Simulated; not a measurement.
**ZrSi+ (sextet): PBE, BLYP, r2SCAN, B97M-V, PBE0, B3LYP, wB97M-V, B2PLYP over vertical gaps between states, def2-QZVPP**

Aim: run ZrSi+ (sextet) with these functionals over vertical gaps between states, and hold them against the top wave-function level at the same points.

Program: an electronic-structure code, Gaussian basis. Level of theory: def2-QZVPP, all electrons in the functionals, frozen cores in the correlation of double hybrids and RPA. These are calculated values, not measurements.

To be run: PBE, BLYP, r2SCAN, B97M-V, PBE0, B3LYP, wB97M-V, B2PLYP, at charge 1, sextet; charge 1, quartet; charge 1, octet.

## (1) What is computed

The geometry is a PBE0/def2-TZVP stationary point (not a proven minimum). No spin-orbit coupling is included. Elements past krypton take def2 core potentials.

2 atoms, charge 1, spin multiplicity 6.

Atoms are counted from 1 here; the program's logs count them from 0.

Bond lengths: Zr1–Si2 2.522 Å.

No dispersion term is added; B97M-V, wB97M-V hold VV10 nonlocal correlation. B3LYP takes the VWN-RPA correlation.

The geometry shown and the zero of energy belong to the point charge 1, sextet. The yardstick, UCCSD(T), and other wave-function levels (R restricted, U unrestricted, valence and pair active spaces) come from earlier runs.

## (2) PBE, charge 1, sextet

in.yaml

```yaml
crystal:
  periodic: [false, false, false]
  atoms:
    - {symbol: Zr, position_ang: [0.000000, 0.000000, 0.000000]}
    - {symbol: Si, position_ang: [0.000000, 0.000000, 2.521600]}
basis:
  gaussian: {orbitals: "def2-QZVPP.json"}
total_charge: 1
magnetization: {spin_polarized: true, initial_magnetization: 5}
hamiltonian: {xc: {name: PBE}}
output: {orbitals: {seedname: orbitals}}
```

The run is started by

```
dft run in.yaml --threads 2 --pin off --events-out ev --progress --plain --max-ram 15360MiB --backend cuda --devices 0, --max-vram 18GiB
```

Log:

```text
Functional definition: PBE
  name "PBE"
  cite "Perdew, Burke & Ernzerhof, Phys. Rev. Lett. 77, 3865 (1996) doi:10.1103/PhysRevLett.77.3865"
  parent pbe
  parameter kappa = 0.804
  parameter beta = 0.06672455060314922
  exchange = pbe_x(kappa = kappa, mu = beta*pi^2/3)
  correlation = pbe_c(beta = beta)
723 factors; their error is unknown
mean field evaluation 1: about -9137.7559 eV, gradient 2.9e1 eV
mean field evaluation 2: about -9120.4192 eV, gradient 5.0e1 eV
mean field evaluation 4: about -9142.5524 eV, gradient 9.1e0 eV
mean field evaluation 8: about -9143.2125 eV, gradient 7.2e-2 eV
mean field evaluation 16: about -9143.2126 eV, gradient 2.1e-5 eV
mean field evaluation 32: about -9142.1915 eV, gradient 1.6e-5 eV
mean field evaluation 64: about -9142.2780 eV, gradient 8.2e-1 eV
mean field evaluation 96: about -9142.5526 eV, gradient 3.1e-3 eV
mean field -9143.21257162 eV, -336.0068645148 hartree, gradient 2.1e-5 eV, S^2 8.751197; 8 other end points of the search recorded, 0 dependent functions left out
reference -9143.21261879 eV, -336.0068662483 hartree; 15, 10 occupied and 136, 141 virtual orbitals, 723 factors
Total energy: -9143.21261879 eV, -336.0068662483 hartree
```

Wall time 15 s (1 × H100 (card shared with other runs) with 2 threads of AMD EPYC 7R13, shared host); peak host memory 0.81 GiB.

From the report: ⟨S²⟩ of the determinant 8.751 (pure sextet: 8.75).

## (3) PBE, charge 1, quartet

Changes to in.yaml since step 2:

```diff
@@ -8,3 +8,3 @@
 total_charge: 1
-magnetization: {spin_polarized: true, initial_magnetization: 5}
+magnetization: {spin_polarized: true, initial_magnetization: 3}
 hamiltonian: {xc: {name: PBE}}
```

Launched as before.

Log (excerpt; [...] marks lines left out):

```text
Functional definition: PBE
  name "PBE"
  cite "Perdew, Burke & Ernzerhof, Phys. Rev. Lett. 77, 3865 (1996) doi:10.1103/PhysRevLett.77.3865"
  parent pbe
[...]
723 factors; their error is unknown
[...]
mean field -9143.30411165 eV, -336.0102285491 hartree, gradient 1.5e-6 eV, S^2 3.814443; 4 other end points of the search recorded, 0 dependent functions left out
reference -9143.30415283 eV, -336.0102300623 hartree; 14, 11 occupied and 137, 140 virtual orbitals, 723 factors
Total energy: -9143.30415283 eV, -336.0102300623 hartree
```

Run time: 22 s. Hardware: 1 × H100 (card shared with other runs) with 2 threads of AMD EPYC 7R13, shared host; peak host memory 0.84 GiB.

From the report: ⟨S²⟩ of the determinant 3.814 (pure quartet: 3.75).

From charge 1, sextet: -8.8 kJ/mol.

## (4) PBE, charge 1, octet

Changes to in.yaml since step 3:

```diff
@@ -8,3 +8,3 @@
 total_charge: 1
-magnetization: {spin_polarized: true, initial_magnetization: 3}
+magnetization: {spin_polarized: true, initial_magnetization: 7}
 hamiltonian: {xc: {name: PBE}}
```

Launched as before.

Log (excerpt; [...] marks lines left out):

```text
Functional definition: PBE
  name "PBE"
  cite "Perdew, Burke & Ernzerhof, Phys. Rev. Lett. 77, 3865 (1996) doi:10.1103/PhysRevLett.77.3865"
  parent pbe
[...]
723 factors; their error is unknown
[...]
mean field -9136.49388609 eV, -335.7599573759 hartree, gradient 1.5e-6 eV, S^2 15.750728; 17 other end points of the search recorded, 0 dependent functions left out
reference -9136.49393225 eV, -335.7599590720 hartree; 16, 9 occupied and 135, 142 virtual orbitals, 723 factors
Total energy: -9136.49393225 eV, -335.7599590720 hartree
```

Run time: 15 s. Hardware: 1 × H100 (card shared with other runs) with 2 threads of AMD EPYC 7R13, shared host; peak host memory 0.82 GiB.

From the report: ⟨S²⟩ of the determinant 15.751 (pure octet: 15.75).

From charge 1, sextet: +648.3 kJ/mol.

## (5) BLYP, charge 1, sextet

Changes to in.yaml since step 4:

```diff
@@ -8,4 +8,3 @@
 total_charge: 1
-magnetization: {spin_polarized: true, initial_magnetization: 7}
-hamiltonian: {xc: {name: PBE}}
-output: {orbitals: {seedname: orbitals}}
+magnetization: {spin_polarized: true, initial_magnetization: 5}
+hamiltonian: {xc: {name: BLYP}}
```

Launched as before.

Log (excerpt; [...] marks lines left out):

```text
Functional definition: BLYP
  name "BLYP"
  cite "Becke, Phys. Rev. A 38, 3098 (1988) doi:10.1103/PhysRevA.38.3098"
  cite "Lee, Yang & Parr, Phys. Rev. B 37, 785 (1988) doi:10.1103/PhysRevB.37.785"
[...]
723 factors; their error is unknown
[...]
mean field -9146.18240330 eV, -336.1160038161 hartree, gradient 1.3e-5 eV, S^2 8.750870; 9 other end points of the search recorded, 0 dependent functions left out
reference -9146.18266793 eV, -336.1160135413 hartree; 15, 10 occupied and 136, 141 virtual orbitals, 723 factors
Total energy: -9146.18266793 eV, -336.1160135413 hartree
```

It took 20 s on 1 × H100 (card shared with other runs) with 2 threads of AMD EPYC 7R13, shared host; peak host memory 0.8 GiB.

From the report: ⟨S²⟩ of the determinant 8.751 (pure sextet: 8.75).

## (6) BLYP, charge 1, quartet

Changes to in.yaml since step 5:

```diff
@@ -8,3 +8,3 @@
 total_charge: 1
-magnetization: {spin_polarized: true, initial_magnetization: 5}
+magnetization: {spin_polarized: true, initial_magnetization: 3}
 hamiltonian: {xc: {name: BLYP}}
```

The command is unchanged.

Log (excerpt; [...] marks lines left out):

```text
Functional definition: BLYP
  name "BLYP"
  cite "Becke, Phys. Rev. A 38, 3098 (1988) doi:10.1103/PhysRevA.38.3098"
  cite "Lee, Yang & Parr, Phys. Rev. B 37, 785 (1988) doi:10.1103/PhysRevB.37.785"
[...]
723 factors; their error is unknown
[...]
mean field -9146.43364382 eV, -336.1252367350 hartree, gradient 5.5e-6 eV, S^2 3.778325; 6 other end points of the search recorded, 0 dependent functions left out
reference -9146.43390302 eV, -336.1252462604 hartree; 14, 11 occupied and 137, 140 virtual orbitals, 723 factors
Total energy: -9146.43390302 eV, -336.1252462604 hartree
```

It took 23 s on 1 × H100 (card shared with other runs) with 2 threads of AMD EPYC 7R13, shared host; peak host memory 0.84 GiB.

From the report: ⟨S²⟩ of the determinant 3.778 (pure quartet: 3.75).

From charge 1, sextet: -24.2 kJ/mol.

## (7) BLYP, charge 1, octet

Changes to in.yaml since step 6:

```diff
@@ -8,3 +8,3 @@
 total_charge: 1
-magnetization: {spin_polarized: true, initial_magnetization: 3}
+magnetization: {spin_polarized: true, initial_magnetization: 7}
 hamiltonian: {xc: {name: BLYP}}
```

Launched as before.

Log (excerpt; [...] marks lines left out):

```text
Functional definition: BLYP
  name "BLYP"
  cite "Becke, Phys. Rev. A 38, 3098 (1988) doi:10.1103/PhysRevA.38.3098"
  cite "Lee, Yang & Parr, Phys. Rev. B 37, 785 (1988) doi:10.1103/PhysRevB.37.785"
[...]
723 factors; their error is unknown
[...]
mean field -9139.05243726 eV, -335.8539823971 hartree, gradient 1.1e-5 eV, S^2 15.750480; 17 other end points of the search recorded, 0 dependent functions left out
reference -9139.05274901 eV, -335.8539938536 hartree; 16, 9 occupied and 135, 142 virtual orbitals, 723 factors
Total energy: -9139.05274901 eV, -335.8539938536 hartree
```

Run time: 13 s. Hardware: 1 × H100 (card shared with other runs) with 2 threads of AMD EPYC 7R13, shared host; peak host memory 0.81 GiB.

From the report: ⟨S²⟩ of the determinant 15.750 (pure octet: 15.75).

From charge 1, sextet: +687.9 kJ/mol.

## (8) r2SCAN, charge 1, sextet

Changes to in.yaml since step 7:

```diff
@@ -8,3 +8,3 @@
 total_charge: 1
-magnetization: {spin_polarized: true, initial_magnetization: 7}
-hamiltonian: {xc: {name: BLYP}}
+magnetization: {spin_polarized: true, initial_magnetization: 5}
+hamiltonian: {xc: {name: r2SCAN}}
```

Same command.

Log (excerpt; [...] marks lines left out):

```text
Functional definition: r2SCAN
  name "r2SCAN"
  cite "Furness, Kaplan, Ning, Perdew & Sun, J. Phys. Chem. Lett. 11, 8208 (2020) doi:10.1021/acs.jpclett.0c02405"
  cite "Furness, Kaplan, Ning, Perdew & Sun, J. Phys. Chem. Lett. 11, 9248 (2020) doi:10.1021/acs.jpclett.0c03077"
  parent r2scan
[...]
723 factors; their error is unknown
[...]
mean field -9146.83426186 eV, -336.1399591764 hartree, gradient 5.2e-6 eV, S^2 8.752961; 13 other end points of the search recorded, 0 dependent functions left out
reference -9146.83428276 eV, -336.1399599445 hartree; 15, 10 occupied and 136, 141 virtual orbitals, 723 factors
Total energy: -9146.83428276 eV, -336.1399599445 hartree
```

It took 20 s on 1 × H100 (card shared with other runs) with 2 threads of AMD EPYC 7R13, shared host; peak host memory 0.88 GiB.

From the report: ⟨S²⟩ of the determinant 8.753 (pure sextet: 8.75).

## (9) r2SCAN, charge 1, quartet

Changes to in.yaml since step 8:

```diff
@@ -8,3 +8,3 @@
 total_charge: 1
-magnetization: {spin_polarized: true, initial_magnetization: 5}
+magnetization: {spin_polarized: true, initial_magnetization: 3}
 hamiltonian: {xc: {name: r2SCAN}}
```

The command is unchanged.

Log (excerpt; [...] marks lines left out):

```text
Functional definition: r2SCAN
  name "r2SCAN"
  cite "Furness, Kaplan, Ning, Perdew & Sun, J. Phys. Chem. Lett. 11, 8208 (2020) doi:10.1021/acs.jpclett.0c02405"
  cite "Furness, Kaplan, Ning, Perdew & Sun, J. Phys. Chem. Lett. 11, 9248 (2020) doi:10.1021/acs.jpclett.0c03077"
  parent r2scan
[...]
723 factors; their error is unknown
[...]
mean field -9146.69578019 eV, -336.1348700690 hartree, gradient 8.0e-6 eV, S^2 3.945292; 4 other end points of the search recorded, 0 dependent functions left out
reference -9146.69580101 eV, -336.1348708339 hartree; 14, 11 occupied and 137, 140 virtual orbitals, 723 factors
Total energy: -9146.69580101 eV, -336.1348708339 hartree
```

Run time: 26 s. Hardware: 1 × H100 (card shared with other runs) with 2 threads of AMD EPYC 7R13, shared host; peak host memory 0.87 GiB.

From the report: ⟨S²⟩ of the determinant 3.945 (pure quartet: 3.75).

From charge 1, sextet: +13.4 kJ/mol.

## (10) r2SCAN, charge 1, octet

Changes to in.yaml since step 9:

```diff
@@ -8,3 +8,3 @@
 total_charge: 1
-magnetization: {spin_polarized: true, initial_magnetization: 3}
+magnetization: {spin_polarized: true, initial_magnetization: 7}
 hamiltonian: {xc: {name: r2SCAN}}
```

Launched as before.

Log (excerpt; [...] marks lines left out):

```text
Functional definition: r2SCAN
  name "r2SCAN"
  cite "Furness, Kaplan, Ning, Perdew & Sun, J. Phys. Chem. Lett. 11, 8208 (2020) doi:10.1021/acs.jpclett.0c02405"
  cite "Furness, Kaplan, Ning, Perdew & Sun, J. Phys. Chem. Lett. 11, 9248 (2020) doi:10.1021/acs.jpclett.0c03077"
  parent r2scan
[...]
723 factors; their error is unknown
[...]
mean field -9140.88532126 eV, -335.9213396417 hartree, gradient 1.0e-5 eV, S^2 15.751994; 16 other end points of the search recorded, 0 dependent functions left out
reference -9140.88534085 eV, -335.9213403616 hartree; 16, 9 occupied and 135, 142 virtual orbitals, 723 factors
Total energy: -9140.88534085 eV, -335.9213403616 hartree
```

It took 10 s on 1 × H100 (card shared with other runs) with 2 threads of AMD EPYC 7R13, shared host; peak host memory 0.87 GiB.

From the report: ⟨S²⟩ of the determinant 15.752 (pure octet: 15.75).

From charge 1, sextet: +574.0 kJ/mol.

## (11) B97M-V, charge 1, sextet

Changes to in.yaml since step 10:

```diff
@@ -8,3 +8,3 @@
 total_charge: 1
-magnetization: {spin_polarized: true, initial_magnetization: 7}
-hamiltonian: {xc: {name: r2SCAN}}
+magnetization: {spin_polarized: true, initial_magnetization: 5}
+hamiltonian: {xc: {name: B97M-V}}
```

Same command.

Log (excerpt; [...] marks lines left out):

```text
Functional definition: B97M-V
  name "B97M-V"
  cite "Mardirossian & Head-Gordon, J. Chem. Phys. 142, 074111 (2015) doi:10.1063/1.4907719"
  cite "Becke, J. Chem. Phys. 107, 8554 (1997) doi:10.1063/1.475007"
  cite "Vydrov & Van Voorhis, J. Chem. Phys. 133, 244103 (2010) doi:10.1063/1.3521275"
  # Of w^i u^j: cxij and so on, Table III.
[...]
  gx(w, u) = cx00 + cx01*u + cx02*u^2 + (cx10 + cx11*u)*w
  gss(w, u) = css00 + css02*u^2 + css10*w + (css32*w^3 + css42*w^4)*u^2
  gos(w, u) = cos00 + cos01*u + cos03*u^3 + cos10*w + cos32*w^3*u^2
[...]
      + integral(e_c_pw_mod_opposite_spin*gos(b97_w_opposite, b97_u_opposite)) + vv10(b, c)
723 factors; their error is unknown
[...]
mean field -9145.13287010 eV, -336.0774341823 hartree, gradient 7.6e-6 eV, S^2 8.752691; 11 other end points of the search recorded, 0 dependent functions left out
reference -9145.13293687 eV, -336.0774366361 hartree; 15, 10 occupied and 136, 141 virtual orbitals, 723 factors
Total energy: -9145.13293687 eV, -336.0774366361 hartree
```

It took 49 s on 1 × H100 (card shared with other runs) with 2 threads of AMD EPYC 7R13, shared host; peak host memory 0.97 GiB.

From the report: ⟨S²⟩ of the determinant 8.753 (pure sextet: 8.75).

## (12) B97M-V, charge 1, quartet

Changes to in.yaml since step 11:

```diff
@@ -8,3 +8,3 @@
 total_charge: 1
-magnetization: {spin_polarized: true, initial_magnetization: 5}
+magnetization: {spin_polarized: true, initial_magnetization: 3}
 hamiltonian: {xc: {name: B97M-V}}
```

Same command.

Log (excerpt; [...] marks lines left out):

```text
Functional definition: B97M-V
  name "B97M-V"
  cite "Mardirossian & Head-Gordon, J. Chem. Phys. 142, 074111 (2015) doi:10.1063/1.4907719"
  cite "Becke, J. Chem. Phys. 107, 8554 (1997) doi:10.1063/1.475007"
  cite "Vydrov & Van Voorhis, J. Chem. Phys. 133, 244103 (2010) doi:10.1063/1.3521275"
  # Of w^i u^j: cxij and so on, Table III.
[...]
  gx(w, u) = cx00 + cx01*u + cx02*u^2 + (cx10 + cx11*u)*w
  gss(w, u) = css00 + css02*u^2 + css10*w + (css32*w^3 + css42*w^4)*u^2
  gos(w, u) = cos00 + cos01*u + cos03*u^3 + cos10*w + cos32*w^3*u^2
[...]
      + integral(e_c_pw_mod_opposite_spin*gos(b97_w_opposite, b97_u_opposite)) + vv10(b, c)
723 factors; their error is unknown
[...]
mean field -9145.09285791 eV, -336.0759637617 hartree, gradient 1.0e-5 eV, S^2 3.784035; 6 other end points of the search recorded, 0 dependent functions left out
reference -9145.09291658 eV, -336.0759659177 hartree; 14, 11 occupied and 137, 140 virtual orbitals, 723 factors
Total energy: -9145.09291658 eV, -336.0759659177 hartree
```

Wall time 33 s (1 × H100 (card shared with other runs) with 2 threads of AMD EPYC 7R13, shared host); peak host memory 0.96 GiB.

From the report: ⟨S²⟩ of the determinant 3.784 (pure quartet: 3.75).

From charge 1, sextet: +3.9 kJ/mol.

## (13) B97M-V, charge 1, octet

Changes to in.yaml since step 12:

```diff
@@ -8,3 +8,3 @@
 total_charge: 1
-magnetization: {spin_polarized: true, initial_magnetization: 3}
+magnetization: {spin_polarized: true, initial_magnetization: 7}
 hamiltonian: {xc: {name: B97M-V}}
```

Launched as before.

Log (excerpt; [...] marks lines left out):

```text
Functional definition: B97M-V
  name "B97M-V"
  cite "Mardirossian & Head-Gordon, J. Chem. Phys. 142, 074111 (2015) doi:10.1063/1.4907719"
  cite "Becke, J. Chem. Phys. 107, 8554 (1997) doi:10.1063/1.475007"
  cite "Vydrov & Van Voorhis, J. Chem. Phys. 133, 244103 (2010) doi:10.1063/1.3521275"
  # Of w^i u^j: cxij and so on, Table III.
[...]
  gx(w, u) = cx00 + cx01*u + cx02*u^2 + (cx10 + cx11*u)*w
  gss(w, u) = css00 + css02*u^2 + css10*w + (css32*w^3 + css42*w^4)*u^2
  gos(w, u) = cos00 + cos01*u + cos03*u^3 + cos10*w + cos32*w^3*u^2
[...]
      + integral(e_c_pw_mod_opposite_spin*gos(b97_w_opposite, b97_u_opposite)) + vv10(b, c)
723 factors; their error is unknown
[...]
mean field -9138.31839047 eV, -335.8270066750 hartree, gradient 3.0e-6 eV, S^2 15.751300; 15 other end points of the search recorded, 0 dependent functions left out
reference -9138.31845462 eV, -335.8270090325 hartree; 16, 9 occupied and 135, 142 virtual orbitals, 723 factors
Total energy: -9138.31845462 eV, -335.8270090325 hartree
```

Wall time 13 s (1 × H100 (card shared with other runs) with 2 threads of AMD EPYC 7R13, shared host); peak host memory 0.98 GiB.

From the report: ⟨S²⟩ of the determinant 15.751 (pure octet: 15.75).

From charge 1, sextet: +657.5 kJ/mol.

## (14) PBE0, charge 1, sextet

Changes to in.yaml since step 13:

```diff
@@ -8,3 +8,4 @@
 total_charge: 1
-magnetization: {spin_polarized: true, initial_magnetization: 7}
-hamiltonian: {xc: {name: B97M-V}}
+magnetization: {spin_polarized: true, initial_magnetization: 5}
+hamiltonian: {xc: {name: PBE0}}
+output: {orbitals: {seedname: orbitals}}
```

Launched as before.

Log:

```text
Functional definition: PBE0
  name "PBE0"
  cite "Adamo & Barone, J. Chem. Phys. 110, 6158 (1999) doi:10.1063/1.478522"
  cite "Perdew, Burke & Ernzerhof, Phys. Rev. Lett. 77, 3865 (1996) doi:10.1103/PhysRevLett.77.3865"
  parent pbe
  parameter a = 0.25
  parameter kappa = 0.804
  parameter beta = 0.06672455060314922
  exchange = (1 - a)*pbe_x(kappa = kappa, mu = beta*pi^2/3) + a*exact_x
  correlation = pbe_c(beta = beta)
807 factors; their error is unknown
mean field evaluation 1: about -9141.0992 eV, gradient 2.0e1 eV
mean field evaluation 2: about -9141.0451 eV, gradient 2.1e1 eV
mean field evaluation 4: about -9143.2336 eV, gradient 2.0e0 eV
mean field evaluation 8: about -9143.2635 eV, gradient 6.4e-2 eV
mean field evaluation 16: about -9143.2788 eV, gradient 2.2e-5 eV
mean field -9143.27881552 eV, -336.0092989334 hartree, gradient 2.1e-5 eV, S^2 8.752249; 3 other end points of the search recorded, 0 dependent functions left out
reference -9143.27885159 eV, -336.0093002589 hartree; 15, 10 occupied and 136, 141 virtual orbitals, 807 factors
Total energy: -9143.27885159 eV, -336.0093002589 hartree
```

Run time: 6 s. Hardware: 1 × H100 (card shared with other runs) with 2 threads of AMD EPYC 7R13, shared host; peak host memory 0.82 GiB.

From the report: ⟨S²⟩ of the determinant 8.752 (pure sextet: 8.75).

## (15) PBE0, charge 1, quartet

Changes to in.yaml since step 14:

```diff
@@ -8,3 +8,3 @@
 total_charge: 1
-magnetization: {spin_polarized: true, initial_magnetization: 5}
+magnetization: {spin_polarized: true, initial_magnetization: 3}
 hamiltonian: {xc: {name: PBE0}}
```

Same command.

Log:

```text
Functional definition: PBE0
  name "PBE0"
  cite "Adamo & Barone, J. Chem. Phys. 110, 6158 (1999) doi:10.1063/1.478522"
  cite "Perdew, Burke & Ernzerhof, Phys. Rev. Lett. 77, 3865 (1996) doi:10.1103/PhysRevLett.77.3865"
  parent pbe
  parameter a = 0.25
  parameter kappa = 0.804
  parameter beta = 0.06672455060314922
  exchange = (1 - a)*pbe_x(kappa = kappa, mu = beta*pi^2/3) + a*exact_x
  correlation = pbe_c(beta = beta)
807 factors; their error is unknown
mean field evaluation 1: about -9139.1601 eV, gradient 2.4e1 eV
mean field evaluation 2: about -9121.8854 eV, gradient 4.9e1 eV
mean field evaluation 4: about -9142.8210 eV, gradient 3.9e0 eV
mean field evaluation 8: about -9142.9396 eV, gradient 1.1e-1 eV
mean field evaluation 16: about -9142.9561 eV, gradient 8.5e-2 eV
mean field evaluation 32: about -9143.2142 eV, gradient 9.5e-1 eV
mean field -9143.23401273 eV, -336.0076524613 hartree, gradient 5.6e-6 eV, S^2 3.794912; 2 other end points of the search recorded, 0 dependent functions left out
reference -9143.23404394 eV, -336.0076536081 hartree; 14, 11 occupied and 137, 140 virtual orbitals, 807 factors
Total energy: -9143.23404394 eV, -336.0076536081 hartree
```

Wall time 3.4 s (1 × H100 (card shared with other runs) with 2 threads of AMD EPYC 7R13, shared host); peak host memory 0.84 GiB.

From the report: ⟨S²⟩ of the determinant 3.795 (pure quartet: 3.75).

From charge 1, sextet: +4.3 kJ/mol.

## (16) PBE0, charge 1, octet

Changes to in.yaml since step 15:

```diff
@@ -8,3 +8,3 @@
 total_charge: 1
-magnetization: {spin_polarized: true, initial_magnetization: 3}
+magnetization: {spin_polarized: true, initial_magnetization: 7}
 hamiltonian: {xc: {name: PBE0}}
```

Same command.

Log:

```text
Functional definition: PBE0
  name "PBE0"
  cite "Adamo & Barone, J. Chem. Phys. 110, 6158 (1999) doi:10.1063/1.478522"
  cite "Perdew, Burke & Ernzerhof, Phys. Rev. Lett. 77, 3865 (1996) doi:10.1103/PhysRevLett.77.3865"
  parent pbe
  parameter a = 0.25
  parameter kappa = 0.804
  parameter beta = 0.06672455060314922
  exchange = (1 - a)*pbe_x(kappa = kappa, mu = beta*pi^2/3) + a*exact_x
  correlation = pbe_c(beta = beta)
807 factors; their error is unknown
mean field evaluation 1: about -9132.3171 eV, gradient 2.6e1 eV
mean field evaluation 2: about -9128.7999 eV, gradient 3.3e1 eV
mean field evaluation 4: about -9136.6806 eV, gradient 1.7e0 eV
mean field evaluation 8: about -9136.7121 eV, gradient 3.4e-2 eV
mean field evaluation 16: about -9136.7121 eV, gradient 1.3e-5 eV
mean field evaluation 32: about -9132.3171 eV, gradient 2.6e1 eV
mean field -9136.88447677 eV, -335.7743113184 hartree, gradient 7.7e-6 eV, S^2 15.751379; 6 other end points of the search recorded, 0 dependent functions left out
reference -9136.88451183 eV, -335.7743126069 hartree; 16, 9 occupied and 135, 142 virtual orbitals, 807 factors
Total energy: -9136.88451183 eV, -335.7743126069 hartree
```

Wall time 7 s (1 × H100 (card shared with other runs) with 2 threads of AMD EPYC 7R13, shared host); peak host memory 0.84 GiB.

From the report: ⟨S²⟩ of the determinant 15.751 (pure octet: 15.75).

From charge 1, sextet: +617.0 kJ/mol.

(Continued in part 2 of 2.)
